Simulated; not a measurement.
# BGeH₂ (doublet): PBE, r2SCAN, PBE0, B3LYP, r2SCAN0 over vertical spin and charge gaps and displaced geometries, cc-pVTZ

How well do these functionals follow the top wave-function level for BGeH₂ (doublet) over vertical spin and charge gaps and displaced geometries?

The runs use an electronic-structure code, Gaussian basis; cc-pVTZ, all electrons in the functionals.

Plan: PBE, r2SCAN, PBE0, B3LYP, r2SCAN0, at charge 0, doublet; charge 0, quartet; charge 1, singlet; charge 1, triplet; displaced geometry v1; displaced geometry v2 (not every functional at every point).

15 further runs of the same task are left out: 2 for a known fault of the program, 3 that didn't finish, 10 set aside as unsound or not needed.

## Step 1: The geometry

The geometry is a PBE0/def2-TZVP stationary point (not a proven minimum). No spin-orbit coupling is included. The filled d shell of Ge may be among the frozen orbitals whatever the setting's name suggests; the logs give the count.

4 atoms, charge 0, spin multiplicity 2.

Atoms are counted from 1 here; the program's logs count them from 0.

Bond lengths: Ge1–B2 1.885 Å, Ge1–H3 1.520 Å, Ge1–H4 1.520 Å. Angles: B2–Ge1–H3 120.2°, B2–Ge1–H4 120.2°, H3–Ge1–H4 119.5°.

As a file:

```xyz
4
BGeH2
Ge    0.00000    0.00000   -0.22040
B     0.00000    0.00000    1.66478
H     0.00000    1.31339   -0.98618
H     0.00000   -1.31339   -0.98618
```

No dispersion term is added. B3LYP takes the VWN-RPA correlation.

The geometry shown and the zero of energy belong to the point charge 0, doublet. The yardstick, UCCSD(T), and other wave-function levels (R restricted, U unrestricted, valence and pair active spaces) come from earlier runs.

## Step 2: PBE, charge 0, doublet

The input, in.yaml:

```yaml
crystal:
  periodic: [false, false, false]
  atoms:
    - {symbol: Ge, position_ang: [0.000000, 0.000000, -0.220401]}
    - {symbol: B, position_ang: [0.000000, 0.000000, 1.664781]}
    - {symbol: H, position_ang: [0.000000, 1.313392, -0.986177]}
    - {symbol: H, position_ang: [0.000000, -1.313392, -0.986177]}
basis:
  gaussian: {orbitals: cc-pVTZ}
magnetization: {spin_polarized: true, initial_magnetization: 1}
hamiltonian: {xc: {name: PBE}}
output: {orbitals: {seedname: orbitals}}
```

Run with:

```sh
dft run in.yaml --threads 1 --pin off --events-out ev --progress --plain --max-ram 8192MiB --backend cpu
```

The log of the run, cut to the lines that bear on the results:

```text
Functional definition: PBE
  name "PBE"
  cite "Perdew, Burke & Ernzerhof, Phys. Rev. Lett. 77, 3865 (1996) doi:10.1103/PhysRevLett.77.3865"
  parent pbe
[...]
689 factors; their error is unknown
[...]
mean field -57213.19176048 eV, -2102.5460167034 hartree, gradient 5.3e-6 eV, S^2 0.775011; 16 other end points of the search recorded, 0 dependent functions left out
reference -57213.19179488 eV, -2102.5460179676 hartree; 20, 19 occupied and 81, 82 virtual orbitals, 689 factors
Total energy: -57213.19179488 eV, -2102.5460179676 hartree
```

Run time: 18 s. Hardware: 1 thread of AMD EPYC 7R13, shared host.

From the report: ⟨S²⟩ of the determinant 0.775 (pure doublet: 0.75).

## Step 3: PBE, charge 0, quartet

in.yaml: that of step 2 with these lines changed.

```diff
@@ -9,3 +9,3 @@
   gaussian: {orbitals: cc-pVTZ}
-magnetization: {spin_polarized: true, initial_magnetization: 1}
+magnetization: {spin_polarized: true, initial_magnetization: 3}
 hamiltonian: {xc: {name: PBE}}
```

Launched as before.

The log of the run, cut to the lines that bear on the results:

```text
Functional definition: PBE
  name "PBE"
  cite "Perdew, Burke & Ernzerhof, Phys. Rev. Lett. 77, 3865 (1996) doi:10.1103/PhysRevLett.77.3865"
  parent pbe
[...]
689 factors; their error is unknown
[...]
mean field -57212.74480014 eV, -2102.5295912138 hartree, gradient 1.1e-5 eV, S^2 3.751696; 0 other end points of the search recorded, 0 dependent functions left out
reference -57212.74483560 eV, -2102.5295925169 hartree; 21, 18 occupied and 80, 83 virtual orbitals, 689 factors
Total energy: -57212.74483560 eV, -2102.5295925169 hartree
```

It took 1.9 s on 1 thread of AMD EPYC 7R13, shared host.

From the report: ⟨S²⟩ of the determinant 3.752 (pure quartet: 3.75).

From charge 0, doublet: +43.1 kJ/mol.

## Step 4: PBE, charge 1, singlet

in.yaml: that of step 3 with these lines changed.

```diff
@@ -9,3 +9,4 @@
   gaussian: {orbitals: cc-pVTZ}
-magnetization: {spin_polarized: true, initial_magnetization: 3}
+total_charge: 1
+magnetization: {spin_polarized: true, initial_magnetization: 0}
 hamiltonian: {xc: {name: PBE}}
```

Launched as before.

The log of the run, cut to the lines that bear on the results:

```text
Functional definition: PBE
  name "PBE"
  cite "Perdew, Burke & Ernzerhof, Phys. Rev. Lett. 77, 3865 (1996) doi:10.1103/PhysRevLett.77.3865"
  parent pbe
[...]
689 factors; their error is unknown
[...]
mean field -57204.92953186 eV, -2102.2423854020 hartree, gradient 2.4e-6 eV, S^2 1.004935; 9 other end points of the search recorded, 0 dependent functions left out
reference -57204.92956979 eV, -2102.2423867958 hartree; 19, 19 occupied and 82, 82 virtual orbitals, 689 factors
Total energy: -57204.92956979 eV, -2102.2423867958 hartree
```

It took 15 s on 1 thread of AMD EPYC 7R13, shared host.

From the report: ⟨S²⟩ of the determinant 1.005 (pure singlet: 0.00). The determinant is far from a pure spin state, so its energy mixes those of several spin states (harmless only where they are near-degenerate, as at dissociation).

From charge 0, doublet: +797.2 kJ/mol.

## Step 5: PBE, charge 1, triplet

in.yaml: that of step 4 with these lines changed.

```diff
@@ -10,3 +10,3 @@
 total_charge: 1
-magnetization: {spin_polarized: true, initial_magnetization: 0}
+magnetization: {spin_polarized: true, initial_magnetization: 2}
 hamiltonian: {xc: {name: PBE}}
```

The command is unchanged.

The log of the run, cut to the lines that bear on the results:

```text
Functional definition: PBE
  name "PBE"
  cite "Perdew, Burke & Ernzerhof, Phys. Rev. Lett. 77, 3865 (1996) doi:10.1103/PhysRevLett.77.3865"
  parent pbe
[...]
689 factors; their error is unknown
[...]
mean field -57205.24142268 eV, -2102.2538471780 hartree, gradient 1.2e-5 eV, S^2 2.002757; 0 other end points of the search recorded, 0 dependent functions left out
reference -57205.24146228 eV, -2102.2538486335 hartree; 20, 18 occupied and 81, 83 virtual orbitals, 689 factors
Total energy: -57205.24146228 eV, -2102.2538486335 hartree
```

Wall time 2 s (1 thread of AMD EPYC 7R13, shared host).

From the report: ⟨S²⟩ of the determinant 2.003 (pure triplet: 2.00).

From charge 0, doublet: +767.1 kJ/mol.

## Step 6: PBE, displaced geometry v1

The input, in.yaml:

```yaml
crystal:
  periodic: [false, false, false]
  atoms:
    - {symbol: Ge, position_ang: [0.000206, 0.001765, -0.218074]}
    - {symbol: B, position_ang: [-0.000627, -0.014378, 1.655955]}
    - {symbol: H, position_ang: [0.047337, 1.358324, -1.037616]}
    - {symbol: H, position_ang: [-0.055440, -1.331274, -1.007813]}
basis:
  gaussian: {orbitals: cc-pVTZ}
magnetization: {spin_polarized: true, initial_magnetization: 1}
hamiltonian: {xc: {name: PBE}}
output: {orbitals: {seedname: orbitals}}
```

The command is unchanged.

The log of the run, cut to the lines that bear on the results:

```text
Functional definition: PBE
  name "PBE"
  cite "Perdew, Burke & Ernzerhof, Phys. Rev. Lett. 77, 3865 (1996) doi:10.1103/PhysRevLett.77.3865"
  parent pbe
[...]
689 factors; their error is unknown
[...]
mean field -57213.16258664 eV, -2102.5449445844 hartree, gradient 9.0e-6 eV, S^2 0.774455; 7 other end points of the search recorded, 0 dependent functions left out
reference -57213.16262072 eV, -2102.5449458369 hartree; 20, 19 occupied and 81, 82 virtual orbitals, 689 factors
Total energy: -57213.16262072 eV, -2102.5449458369 hartree
```

It took 7 s on 1 thread of AMD EPYC 7R13, shared host.

From the report: ⟨S²⟩ of the determinant 0.774 (pure doublet: 0.75).

From charge 0, doublet: +2.8 kJ/mol.

## Step 7: PBE, displaced geometry v2

The input, in.yaml:

```yaml
crystal:
  periodic: [false, false, false]
  atoms:
    - {symbol: Ge, position_ang: [0.021957, 0.000160, -0.222163]}
    - {symbol: B, position_ang: [-0.142917, 0.008534, 1.674613]}
    - {symbol: H, position_ang: [-0.066297, 1.289502, -0.984525]}
    - {symbol: H, position_ang: [0.016812, -1.392552, -0.966311]}
basis:
  gaussian: {orbitals: cc-pVTZ}
magnetization: {spin_polarized: true, initial_magnetization: 1}
hamiltonian: {xc: {name: PBE}}
output: {orbitals: {seedname: orbitals}}
```

Same command.

The log of the run, cut to the lines that bear on the results:

```text
Functional definition: PBE
  name "PBE"
  cite "Perdew, Burke & Ernzerhof, Phys. Rev. Lett. 77, 3865 (1996) doi:10.1103/PhysRevLett.77.3865"
  parent pbe
[...]
689 factors; their error is unknown
[...]
mean field -57213.20531628 eV, -2102.5465148698 hartree, gradient 5.2e-6 eV, S^2 0.757559; 8 other end points of the search recorded, 0 dependent functions left out
reference -57213.20535030 eV, -2102.5465161200 hartree; 20, 19 occupied and 81, 82 virtual orbitals, 689 factors
Total energy: -57213.20535030 eV, -2102.5465161200 hartree
```

It took 9 s on 1 thread of AMD EPYC 7R13, shared host.

From the report: ⟨S²⟩ of the determinant 0.758 (pure doublet: 0.75).

From charge 0, doublet: -1.3 kJ/mol.

## Step 8: r2SCAN, charge 0, doublet

The input, in.yaml:

```yaml
crystal:
  periodic: [false, false, false]
  atoms:
    - {symbol: Ge, position_ang: [0.000000, 0.000000, -0.220401]}
    - {symbol: B, position_ang: [0.000000, 0.000000, 1.664781]}
    - {symbol: H, position_ang: [0.000000, 1.313392, -0.986177]}
    - {symbol: H, position_ang: [0.000000, -1.313392, -0.986177]}
basis:
  gaussian: {orbitals: cc-pVTZ}
magnetization: {spin_polarized: true, initial_magnetization: 1}
hamiltonian: {xc: {name: r2SCAN}}
output: {forces: true}
```

Same command.

The log of the run:

```text
Functional definition: r2SCAN
  name "r2SCAN"
  cite "Furness, Kaplan, Ning, Perdew & Sun, J. Phys. Chem. Lett. 11, 8208 (2020) doi:10.1021/acs.jpclett.0c02405"
  cite "Furness, Kaplan, Ning, Perdew & Sun, J. Phys. Chem. Lett. 11, 9248 (2020) doi:10.1021/acs.jpclett.0c03077"
  parent r2scan
  parameter k0 = 0.174
  parameter k1 = 0.065
  parameter a1 = 4.9479
  exchange = r2scan_x(k0 = k0, k1 = k1, a1 = a1)
  correlation = r2scan_c
689 factors; their error is unknown
mean field evaluation 1: about -57220.8292 eV, gradient 1.4e1 eV
mean field evaluation 2: about -57215.7727 eV, gradient 2.7e1 eV
mean field evaluation 4: about -57221.3046 eV, gradient 9.9e0 eV
mean field evaluation 8: about -57222.3377 eV, gradient 3.7e-1 eV
mean field evaluation 16: about -57222.3380 eV, gradient 5.7e-4 eV
mean field evaluation 32: about -57222.3386 eV, gradient 2.4e-4 eV
mean field evaluation 64: about -57220.1867 eV, gradient 6.8e-5 eV
mean field evaluation 96: about -57221.8968 eV, gradient 2.3e-6 eV
mean field evaluation 128: about -57222.2858 eV, gradient 2.2e0 eV
mean field evaluation 160: about -57221.8718 eV, gradient 1.8e0 eV
mean field evaluation 192: about -57221.8790 eV, gradient 1.1e0 eV
mean field -57222.33858587 eV, -2102.8821563365 hartree, gradient 6.5e-7 eV, S^2 0.889666; 21 other end points of the search recorded, 0 dependent functions left out
the calculation of the forces begins
reference -57222.33859861 eV, -2102.8821568047 hartree; 20, 19 occupied and 81, 82 virtual orbitals, 689 factors
Total energy: -57222.33859861 eV, -2102.8821568047 hartree
Atom 0 at     0.000000     0.000000    -0.220401 Å, force    -0.000000    -0.000000    -0.078345 eV/Å
Atom 1 at     0.000000     0.000000     1.664781 Å, force     0.000000    -0.000000     0.025106 eV/Å
Atom 2 at     0.000000     1.313392    -0.986177 Å, force    -0.000000    -0.085269     0.026619 eV/Å
Atom 3 at     0.000000    -1.313392    -0.986177 Å, force     0.000000     0.085269     0.026619 eV/Å
Dipole moment:     0.000000    -0.000000    -0.093463 e Å
```

It took 70 s on 1 thread of AMD EPYC 7R13, shared host; peak memory 0.27 GiB.

From the report: ⟨S²⟩ of the determinant 0.890 (pure doublet: 0.75).

## Step 9: r2SCAN, charge 0, quartet

in.yaml: that of step 8 with these lines changed.

```diff
@@ -9,3 +9,3 @@
   gaussian: {orbitals: cc-pVTZ}
-magnetization: {spin_polarized: true, initial_magnetization: 1}
+magnetization: {spin_polarized: true, initial_magnetization: 3}
 hamiltonian: {xc: {name: r2SCAN}}
```

The command is unchanged.

The log of the run:

```text
Functional definition: r2SCAN
  name "r2SCAN"
  cite "Furness, Kaplan, Ning, Perdew & Sun, J. Phys. Chem. Lett. 11, 8208 (2020) doi:10.1021/acs.jpclett.0c02405"
  cite "Furness, Kaplan, Ning, Perdew & Sun, J. Phys. Chem. Lett. 11, 9248 (2020) doi:10.1021/acs.jpclett.0c03077"
  parent r2scan
  parameter k0 = 0.174
  parameter k1 = 0.065
  parameter a1 = 4.9479
  exchange = r2scan_x(k0 = k0, k1 = k1, a1 = a1)
  correlation = r2scan_c
689 factors; their error is unknown
mean field evaluation 1: about -57220.9285 eV, gradient 1.5e1 eV
mean field evaluation 2: about -57220.7395 eV, gradient 1.5e1 eV
mean field evaluation 4: about -57222.0697 eV, gradient 9.5e-1 eV
mean field evaluation 8: about -57222.0734 eV, gradient 6.8e-2 eV
mean field evaluation 16: about -57222.0734 eV, gradient 6.5e-5 eV
mean field -57222.07343003 eV, -2102.8724120392 hartree, gradient 6.5e-5 eV, S^2 3.753709; 0 other end points of the search recorded, 0 dependent functions left out
the calculation of the forces begins
reference -57222.07344325 eV, -2102.8724125249 hartree; 21, 18 occupied and 80, 83 virtual orbitals, 689 factors
Total energy: -57222.07344325 eV, -2102.8724125249 hartree
Atom 0 at     0.000000     0.000000    -0.220401 Å, force    -0.000000    -0.000000    -0.214900 eV/Å
Atom 1 at     0.000000     0.000000     1.664781 Å, force     0.000000    -0.000000     1.154886 eV/Å
Atom 2 at     0.000000     1.313392    -0.986177 Å, force     0.000000    -0.001197    -0.469993 eV/Å
Atom 3 at     0.000000    -1.313392    -0.986177 Å, force     0.000000     0.001197    -0.469993 eV/Å
Dipole moment:    -0.000000    -0.000000    -0.346183 e Å
```

Run time: 4.4 s. Hardware: 1 thread of AMD EPYC 7R13, shared host.

From the report: ⟨S²⟩ of the determinant 3.754 (pure quartet: 3.75).

From charge 0, doublet: +25.6 kJ/mol.

## Step 10: r2SCAN, charge 1, singlet

in.yaml: that of step 9 with these lines changed.

```diff
@@ -9,3 +9,4 @@
   gaussian: {orbitals: cc-pVTZ}
-magnetization: {spin_polarized: true, initial_magnetization: 3}
+total_charge: 1
+magnetization: {spin_polarized: true, initial_magnetization: 0}
 hamiltonian: {xc: {name: r2SCAN}}
```

Same command.

The log of the run:

```text
Functional definition: r2SCAN
  name "r2SCAN"
  cite "Furness, Kaplan, Ning, Perdew & Sun, J. Phys. Chem. Lett. 11, 8208 (2020) doi:10.1021/acs.jpclett.0c02405"
  cite "Furness, Kaplan, Ning, Perdew & Sun, J. Phys. Chem. Lett. 11, 9248 (2020) doi:10.1021/acs.jpclett.0c03077"
  parent r2scan
  parameter k0 = 0.174
  parameter k1 = 0.065
  parameter a1 = 4.9479
  exchange = r2scan_x(k0 = k0, k1 = k1, a1 = a1)
  correlation = r2scan_c
689 factors; their error is unknown
mean field evaluation 1: about -57209.5909 eV, gradient 1.7e1 eV
mean field evaluation 2: about -57206.6098 eV, gradient 2.8e1 eV
mean field evaluation 4: about -57210.5824 eV, gradient 1.3e1 eV
mean field evaluation 8: about -57212.1969 eV, gradient 5.8e0 eV
mean field evaluation 16: about -57212.4879 eV, gradient 8.3e-2 eV
mean field evaluation 32: about -57214.1047 eV, gradient 1.7e-3 eV
mean field evaluation 64: about -57212.2065 eV, gradient 3.9e-5 eV
mean field evaluation 96: about -57213.8071 eV, gradient 4.0e0 eV
mean field -57214.10474169 eV, -2102.5795681440 hartree, gradient 2.9e-6 eV, S^2 1.010464; 5 other end points of the search recorded, 0 dependent functions left out
the calculation of the forces begins
reference -57214.10475602 eV, -2102.5795686707 hartree; 19, 19 occupied and 82, 82 virtual orbitals, 689 factors
Total energy: -57214.10475602 eV, -2102.5795686707 hartree
Atom 0 at     0.000000     0.000000    -0.220401 Å, force    -0.000000    -0.000000    -2.124811 eV/Å
Atom 1 at     0.000000     0.000000     1.664781 Å, force     0.000000    -0.000000     1.801281 eV/Å
Atom 2 at     0.000000     1.313392    -0.986177 Å, force    -0.000000     0.021668     0.161765 eV/Å
Atom 3 at     0.000000    -1.313392    -0.986177 Å, force    -0.000000    -0.021668     0.161765 eV/Å
Dipole moment:    -0.000000    -0.000000     0.332947 e Å
```

Wall time 30 s (1 thread of AMD EPYC 7R13, shared host).

From the report: ⟨S²⟩ of the determinant 1.010 (pure singlet: 0.00). The determinant is far from a pure spin state, so its energy mixes those of several spin states (harmless only where they are near-degenerate, as at dissociation).

From charge 0, doublet: +794.4 kJ/mol.

## Step 11: r2SCAN, charge 1, triplet

in.yaml: that of step 10 with these lines changed.

```diff
@@ -10,3 +10,3 @@
 total_charge: 1
-magnetization: {spin_polarized: true, initial_magnetization: 0}
+magnetization: {spin_polarized: true, initial_magnetization: 2}
 hamiltonian: {xc: {name: r2SCAN}}
```

Launched as before.

The log of the run:

```text
Functional definition: r2SCAN
  name "r2SCAN"
  cite "Furness, Kaplan, Ning, Perdew & Sun, J. Phys. Chem. Lett. 11, 8208 (2020) doi:10.1021/acs.jpclett.0c02405"
  cite "Furness, Kaplan, Ning, Perdew & Sun, J. Phys. Chem. Lett. 11, 9248 (2020) doi:10.1021/acs.jpclett.0c03077"
  parent r2scan
  parameter k0 = 0.174
  parameter k1 = 0.065
  parameter a1 = 4.9479
  exchange = r2scan_x(k0 = k0, k1 = k1, a1 = a1)
  correlation = r2scan_c
689 factors; their error is unknown
mean field evaluation 1: about -57213.5940 eV, gradient 1.1e1 eV
mean field evaluation 2: about -57214.0880 eV, gradient 6.8e0 eV
mean field evaluation 4: about -57214.4748 eV, gradient 5.4e-1 eV
mean field evaluation 8: about -57214.4791 eV, gradient 1.6e-2 eV
mean field evaluation 16: about -57214.4718 eV, gradient 4.0e-5 eV
mean field -57214.47177106 eV, -2102.5930562245 hartree, gradient 3.8e-5 eV, S^2 2.004669; 0 other end points of the search recorded, 0 dependent functions left out
the calculation of the forces begins
reference -57214.47178568 eV, -2102.5930567618 hartree; 20, 18 occupied and 81, 83 virtual orbitals, 689 factors
Total energy: -57214.47178568 eV, -2102.5930567618 hartree
Atom 0 at     0.000000     0.000000    -0.220401 Å, force     0.000000    -0.000000    -2.014635 eV/Å
Atom 1 at     0.000000     0.000000     1.664781 Å, force     0.000000    -0.000000     1.824517 eV/Å
Atom 2 at     0.000000     1.313392    -0.986177 Å, force    -0.000000    -0.022588     0.095059 eV/Å
Atom 3 at     0.000000    -1.313392    -0.986177 Å, force     0.000000     0.022588     0.095059 eV/Å
Dipole moment:    -0.000000    -0.000000     0.308170 e Å
```

It took 5.5 s on 1 thread of AMD EPYC 7R13, shared host.

From the report: ⟨S²⟩ of the determinant 2.005 (pure triplet: 2.00).

From charge 0, doublet: +759.0 kJ/mol.

## Step 12: r2SCAN, displaced geometry v1

The input, in.yaml:

```yaml
crystal:
  periodic: [false, false, false]
  atoms:
    - {symbol: Ge, position_ang: [0.000206, 0.001765, -0.218074]}
    - {symbol: B, position_ang: [-0.000627, -0.014378, 1.655955]}
    - {symbol: H, position_ang: [0.047337, 1.358324, -1.037616]}
    - {symbol: H, position_ang: [-0.055440, -1.331274, -1.007813]}
basis:
  gaussian: {orbitals: cc-pVTZ}
magnetization: {spin_polarized: true, initial_magnetization: 1}
hamiltonian: {xc: {name: r2SCAN}}
```

Same command.

The log of the run, cut to the lines that bear on the results:

```text
Functional definition: r2SCAN
  name "r2SCAN"
  cite "Furness, Kaplan, Ning, Perdew & Sun, J. Phys. Chem. Lett. 11, 8208 (2020) doi:10.1021/acs.jpclett.0c02405"
  cite "Furness, Kaplan, Ning, Perdew & Sun, J. Phys. Chem. Lett. 11, 9248 (2020) doi:10.1021/acs.jpclett.0c03077"
  parent r2scan
[...]
689 factors; their error is unknown
[...]
mean field -57222.28886689 eV, -2102.8803291976 hartree, gradient 7.5e-6 eV, S^2 0.915928; 8 other end points of the search recorded, 0 dependent functions left out
reference -57222.28887960 eV, -2102.8803296648 hartree; 20, 19 occupied and 81, 82 virtual orbitals, 689 factors
Total energy: -57222.28887960 eV, -2102.8803296648 hartree
```

Run time: 26 s. Hardware: 1 thread of AMD EPYC 7R13, shared host.

From the report: ⟨S²⟩ of the determinant 0.916 (pure doublet: 0.75).

From charge 0, doublet: +4.8 kJ/mol.

## Step 13: r2SCAN, displaced geometry v2

The input, in.yaml:

```yaml
crystal:
  periodic: [false, false, false]
  atoms:
    - {symbol: Ge, position_ang: [0.021957, 0.000160, -0.222163]}
    - {symbol: B, position_ang: [-0.142917, 0.008534, 1.674613]}
    - {symbol: H, position_ang: [-0.066297, 1.289502, -0.984525]}
    - {symbol: H, position_ang: [0.016812, -1.392552, -0.966311]}
basis:
  gaussian: {orbitals: cc-pVTZ}
magnetization: {spin_polarized: true, initial_magnetization: 1}
hamiltonian: {xc: {name: r2SCAN}}
```

Launched as before.

The log of the run, cut to the lines that bear on the results:

```text
Functional definition: r2SCAN
  name "r2SCAN"
  cite "Furness, Kaplan, Ning, Perdew & Sun, J. Phys. Chem. Lett. 11, 8208 (2020) doi:10.1021/acs.jpclett.0c02405"
  cite "Furness, Kaplan, Ning, Perdew & Sun, J. Phys. Chem. Lett. 11, 9248 (2020) doi:10.1021/acs.jpclett.0c03077"
  parent r2scan
[...]
689 factors; their error is unknown
[...]
mean field -57222.31501207 eV, -2102.8812900155 hartree, gradient 9.1e-6 eV, S^2 0.887988; 8 other end points of the search recorded, 0 dependent functions left out
reference -57222.31502484 eV, -2102.8812904847 hartree; 20, 19 occupied and 81, 82 virtual orbitals, 689 factors
Total energy: -57222.31502484 eV, -2102.8812904847 hartree
```

Wall time 35 s (1 thread of AMD EPYC 7R13, shared host).

From the report: ⟨S²⟩ of the determinant 0.888 (pure doublet: 0.75).

From charge 0, doublet: +2.3 kJ/mol.

(Part 1 of 3 ends here.)
